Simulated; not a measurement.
**GaP: response to strain**

Aim: deform GaP (equal xx and yy strain of -1 %) and compute stress, forces and field gradients with LAPW, PAW and all-electron datasets made for the crystal.

Method: DFT PBEsol, scalar-relativistic.

## Step 1: The structure to begin with

The structure is cubic, space group F-43m (No. 216). The conventional cell has a = 5.451 Å, b = 5.451 Å, c = 5.451 Å, α = 90.00°, β = 90.00°, γ = 90.00°. Around Ga (site symmetry -43m) lie 4 P at 2.36 Å. Around P (site symmetry -43m) lie 4 Ga at 2.36 Å.

Coordinates:

```cif
data_structure
_symmetry_space_group_name_H-M 'P 1'
_symmetry_Int_Tables_number 1
_cell_length_a 3.8541
_cell_length_b 3.8541
_cell_length_c 3.8541
_cell_angle_alpha 60.000
_cell_angle_beta 60.000
_cell_angle_gamma 60.000
_cell_volume 40.48
loop_
_atom_site_label
_atom_site_type_symbol
_atom_site_fract_x
_atom_site_fract_y
_atom_site_fract_z
_atom_site_occupancy
Ga1 Ga 0.00000 0.00000 0.00000 1
P1 P 0.75000 0.75000 0.75000 1
```

Atoms are numbered in the order of the input: Ga1, P2.

## Step 2: The deformed structure

Space group F-43m before, I-4m2 after.

## Step 3: LAPW, all electrons

input.yaml reads:

```yaml
crystal:
  lattice:
    - [0.0, 2.6979975, 2.72525]
    - [2.6979975, 0.0, 2.72525]
    - [2.6979975, 2.6979975, 0.0]
  atoms:
    - { symbol: Ga, position: [0.0, 0.0, 0.0] }
    - { symbol: P, position: [0.75, 0.75, 0.75] }
kpoints:
  mp_grid: { grid: [12, 12, 12] }
  band_path:
    path:
      - [0.0, 0.0, 0.0]
      - [0.5, 0.0, 0.5]
      - [0.75, 0.25, 0.5]
      - [0.5, 0.5, 0.5]
      - [0.0, 0.0, 0.0]
      - [0.5, 0.5, 0.0]
      - [0.6274875, 0.6274875, 0.254975]
      - [0.3725125, 0.3725125, 0.745025]
      - [0.0, 0.0, 0.0]
    npoints: 5
scf:
  occupations: { method: fermi_dirac, width: 0.08 }
hamiltonian:
  xc: pbesol
  pseudopotentials: { kind: all_electron, lapw: { basis_error: 0.0005 } }
output:
  forces: true
  stress: true
  eigenvalues: true
```

The run is started by

```
dft run input.yaml --threads 1 --pin off --max-ram 3072MiB --backend cpu --events-out ev --progress --plain --runs-dir out
```

Standard output, shortened:

```text
LAPW: plane waves up to 9.000 Å⁻¹, error target 5.0e-4 eV per atom; small_component_spin mean_spin; P in spheres of 1.059 Å, 13 of its electrons in bands, Dirac shells []; Ga in spheres of 1.286 Å, 21 of its electrons in bands, Dirac shells []
[...]
Pseudopotentials: kind: all_electron
Pseudopotential: Ga, LAPW, valence charge 21, Koelling and Harmon's equation, gaussian nucleus
Pseudopotential: P, LAPW, valence charge 13, Koelling and Harmon's equation, gaussian nucleus
Functional definition: PBEsol
[...]
Crystal: 2 atoms, lattice volume = 39.675 Å³
Basis set: ecut = 308.62711629556816 eV, 531 PW (Γ), exchange–correlation at level 2
Bands: 21, of which v1, the nominal top of the filled ones, is band 17 counted from 1 (16 counted from 0)
Symmetry: 8 space group operations
Space group: I-4m2 (ITA 119), of the structure as read, at distance tolerance 3.4e-5 Å
k-points: 163 of 1728 (time reversal used)
[...]
SCF iter   1: F=—  HF=-62154.496654 eV  |F-HF|=—  |Δ(HF+E_count)|=         —  Δρ=3.85e-2  dr2=7.74e-1  ethr=2.27e-3  ⟨swp⟩=2.0  Hψ=23391  notcnv=0
[...]
the basis was enlarged: its passes take 4.4 MiB over the memory plan, 1 of 1 planned eigensolver slots
[...]
SCF iter   7: F=-62154.208506 eV  HF=-62154.208506 eV  |F-HF|=2.17e-9  |Δ(HF+E_count)|=   4.20e-7  Δρ=3.19e-6  dr2=4.63e-9  ethr=8.22e-10  ⟨swp⟩=3.0  Hψ=9974  notcnv=0
[...]
NSCF: frozen V_eff on 41 k-points
SCF converged after 7 iterations
Free energy (F): -62154.208506 eV
[...]
E sigma→0 (E₀):  -62154.208504 eV
Entropy (-TS):   -0.000003 eV (-0.002 meV/atom)
Fermi energy:    9.434620 eV
[...]
--- Forces (eV/Å), atoms counted from 1 ---
  atom   1  Ga     0.00000000    -0.00000000     0.00000000
  atom   2  P     -0.00000000     0.00000000    -0.00000000
[...]
--- Stress (GPa, compression-positive) ---
        1.418364       0.000000       0.000000
        0.000000       1.418364       0.000000
        0.000000       0.000000       0.653753
  P = ⅓ Tr σ = 1.1635 GPa (11.635 kbar)
--- Band table (eV; the first three rows and the last of 163) ---
  k-point 0: bands = ["-158.6706", "-134.2840", "-109.4064", "-109.4054", "-109.4054", "-85.1871", "-85.1871", "-85.1841", "-5.8534", "-5.8506", "-5.8506", "-5.7457", "-5.7449", "-3.9473", "8.6871", "8.7458", "8.7458", "10.6371", "12.5367", "12.5367", "12.5576"]
[...]
```

Wall time 64 s (1 thread of Arm Neoverse V1, shared host); peak memory 0.52 GiB.

This run gives: pressure 1.16 GPa; gap 1.39 eV.

## Step 4: PAW on the default files

input.yaml reads:

```yaml
crystal:
  lattice:
    - [0.0, 2.6979975, 2.72525]
    - [2.6979975, 0.0, 2.72525]
    - [2.6979975, 2.6979975, 0.0]
  atoms:
    - { symbol: Ga, position: [0.0, 0.0, 0.0] }
    - { symbol: P, position: [0.75, 0.75, 0.75] }
kpoints:
  mp_grid: { grid: [12, 12, 12] }
scf:
  occupations: { method: fermi_dirac, width: 0.08 }
hamiltonian:
  xc: pbesol
  pseudopotentials: { kind: paw }
output:
  forces: true
  stress: true
  eigenvalues: true
  efg: { contact_densities: true }
```

The run is started by

```
dft run input.yaml --threads 1 --pin off --max-ram 3072MiB --backend cpu --events-out ev --progress --plain --runs-dir out
```

Standard output, shortened:

```text
[...]
Pseudopotentials: kind: paw
Pseudopotential: Ga, paw, valence charge 13, recommended cutoff 420 eV (normal)
Pseudopotential: P, paw, valence charge 5, recommended cutoff 420 eV (normal)
[... 1 set-up line as earlier in the session ...]
[...]
Crystal: 2 atoms, lattice volume = 39.675 Å³
Basis set: ecut = 420 eV, 749 PW (Γ), exchange–correlation on 54×54×54 points (8 copies of the dense FFT grid, shifted against one another)
Bands: 13, of which v1, the nominal top of the filled ones, is band 9 counted from 1 (8 counted from 0)
[... 2 set-up lines as earlier in the session ...]
k-points: 163 of 1728 (time reversal used)
[...]
SCF iter   1: F=—  HF=-4484.060009 eV  |F-HF|=—  |Δ(HF+E_count)|=         —  Δρ=4.55e-3  dr2=1.31e-2  ethr=1.77e-3  ⟨swp⟩=6.1  Hψ=13679  notcnv=0
[...]
Fermi energy:    7.957509 eV
[...]
--- Forces (eV/Å), atoms counted from 1 ---
  atom   1  Ga    -0.00000000     0.00000000     0.00000000
  atom   2  P      0.00000000    -0.00000000     0.00000000
[...]
--- Stress (GPa, compression-positive) ---
        1.434891      -0.000000       0.000000
       -0.000000       1.434891       0.000000
        0.000000       0.000000       0.671092
  P = ⅓ Tr σ = 1.1803 GPa (11.803 kbar)
--- PAW observables at the nuclei: V_zz in 10²¹ V/m², potentials from the cell's mean, atoms counted from 1 ---
  atom   1  Ga V_zz =    -0.200458   η = 0.0000   by run symmetry: allowed
            electrostatic potential = -4130.387068 V   contact ρ = 187045.437598 e/Å³
  atom   2  P  V_zz =    +0.132327   η = 0.0000   by run symmetry: allowed
            electrostatic potential = -1494.671889 V   contact ρ = 15961.434173 e/Å³
--- Band table (eV; the first three rows and the last of 163) ---
  k-point 0: bands = ["-7.3404", "-7.3374", "-7.3374", "-7.2325", "-7.2315", "-5.4231", "7.2111", "7.2697", "7.2697", "9.1586", "11.0567", "11.0567", "11.0776"]
[...]
```

Run time: 9.8 s. Hardware: 1 thread of Arm Neoverse V1, shared host; peak memory 0.41 GiB.

Result: pressure 1.18 GPa; gap on the k mesh 1.38 eV; Vzz Ga1 -0.20 (η = 0.00), P2 0.13 (η = 0.00) (10²¹ V/m²).

## Step 5: Datasets made for this crystal

Edit input.yaml of step 4 so:

```diff
@@ -14,3 +14,3 @@
   xc: pbesol
-  pseudopotentials: { kind: paw }
+  pseudopotentials: { kind: all_electron, datasets: crystal }
 output:
```

The run is started by

```
dft run input.yaml --threads 1 --pin off --max-ram 3072MiB --backend cpu --events-out ev --progress --plain --runs-dir out
```

Standard output, shortened:

```text
[...]
[... 1 set-up line as earlier in the session ...]
Pseudopotential: Ga, paw, valence charge 13, recommended cutoff 240 eV (normal), Koelling and Harmon's equation, gaussian nucleus
Pseudopotential: P, paw, valence charge 5, recommended cutoff 240 eV (normal), Koelling and Harmon's equation, gaussian nucleus
[... 1 set-up line as earlier in the session ...]
[...]
Crystal: 2 atoms, lattice volume = 39.675 Å³
Basis set: ecut = 240 eV, 331 PW (Γ), exchange–correlation on 40×40×40 points (8 copies of the dense FFT grid, shifted against one another)
Bands: 13, of which v1, the nominal top of the filled ones, is band 9 counted from 1 (8 counted from 0)
[... 2 set-up lines as earlier in the session ...]
k-points: 163 of 1728 (time reversal used)
[...]
--- Forces (eV/Å), atoms counted from 1 ---
  atom   1  Ga    -0.00000000    -0.00000000     0.00000000
  atom   2  P      0.00000000     0.00000000     0.00000000
[...]
--- Stress (GPa, compression-positive) ---
        1.416126       0.000000      -0.000000
        0.000000       1.416126       0.000000
        0.000000       0.000000       0.651589
  P = ⅓ Tr σ = 1.1613 GPa (11.613 kbar)
--- PAW observables at the nuclei: V_zz in 10²¹ V/m², potentials from the cell's mean, atoms counted from 1 ---
  atom   1  Ga V_zz =    -0.198662   η = 0.0000   by run symmetry: allowed
            electrostatic potential = -4128.735935 V   contact ρ = 187113.434478 e/Å³
  atom   2  P  V_zz =    +0.126309   η = 0.0000   by run symmetry: allowed
            electrostatic potential = -1493.143174 V   contact ρ = 15974.260660 e/Å³
--- Band table (eV; the first three rows and the last of 163) ---
  k-point 0: bands = ["-5.8531", "-5.8504", "-5.8504", "-5.7455", "-5.7447", "-3.9472", "8.6872", "8.7458", "8.7458", "10.6372", "12.5367"]
[...]
```

Run time: 22 s. Hardware: 1 thread of Arm Neoverse V1, shared host; peak memory 0.57 GiB.

This run gives: pressure 1.16 GPa; gap on the k mesh 1.39 eV; Vzz Ga1 -0.20 (η = 0.00), P2 0.13 (η = 0.00) (10²¹ V/m²).

## Step 6: Side by side

Stress (GPa, compression positive):

```csv
method,xx,yy,zz,yz,xz,xy
LAPW,1.42,1.42,0.65,0.00,0.00,0.00
PAW,1.43,1.43,0.67,0.00,0.00,0.00
crystal datasets,1.42,1.42,0.65,0.00,0.00,0.00
```

| method | pressure (GPa) | gap on the k mesh (eV) | Vzz Ga1 (10²¹ V/m²) | Vzz P2 (10²¹ V/m²) | SCF cycles, all passes |
| --- | --- | --- | --- | --- | --- |
| LAPW | 1.16 | 1.39 | – | – | 7 |
| PAW | 1.18 | 1.38 | -0.20 | 0.13 | 6 |
| crystal datasets | 1.16 | 1.39 | -0.20 | 0.13 | 8 |

## Step 7: What came out

```
                                 quantity                                           value
                                 pressure  LAPW 1.16, PAW 1.18, crystal datasets 1.16 GPa
largest shear or deviatoric stress (LAPW)                                        0.51 GPa
```

What this shows: The largest part of the stress beyond the pressure is 0.51 GPa in size, in the zz component; the atoms are carried along and not relaxed. No run of the undeformed cell stands beside it, so the pressure holds what the given cell had before the change. PAW: stress within 0.02 GPa of LAPW. Crystal datasets: stress within 0.01 GPa of LAPW.
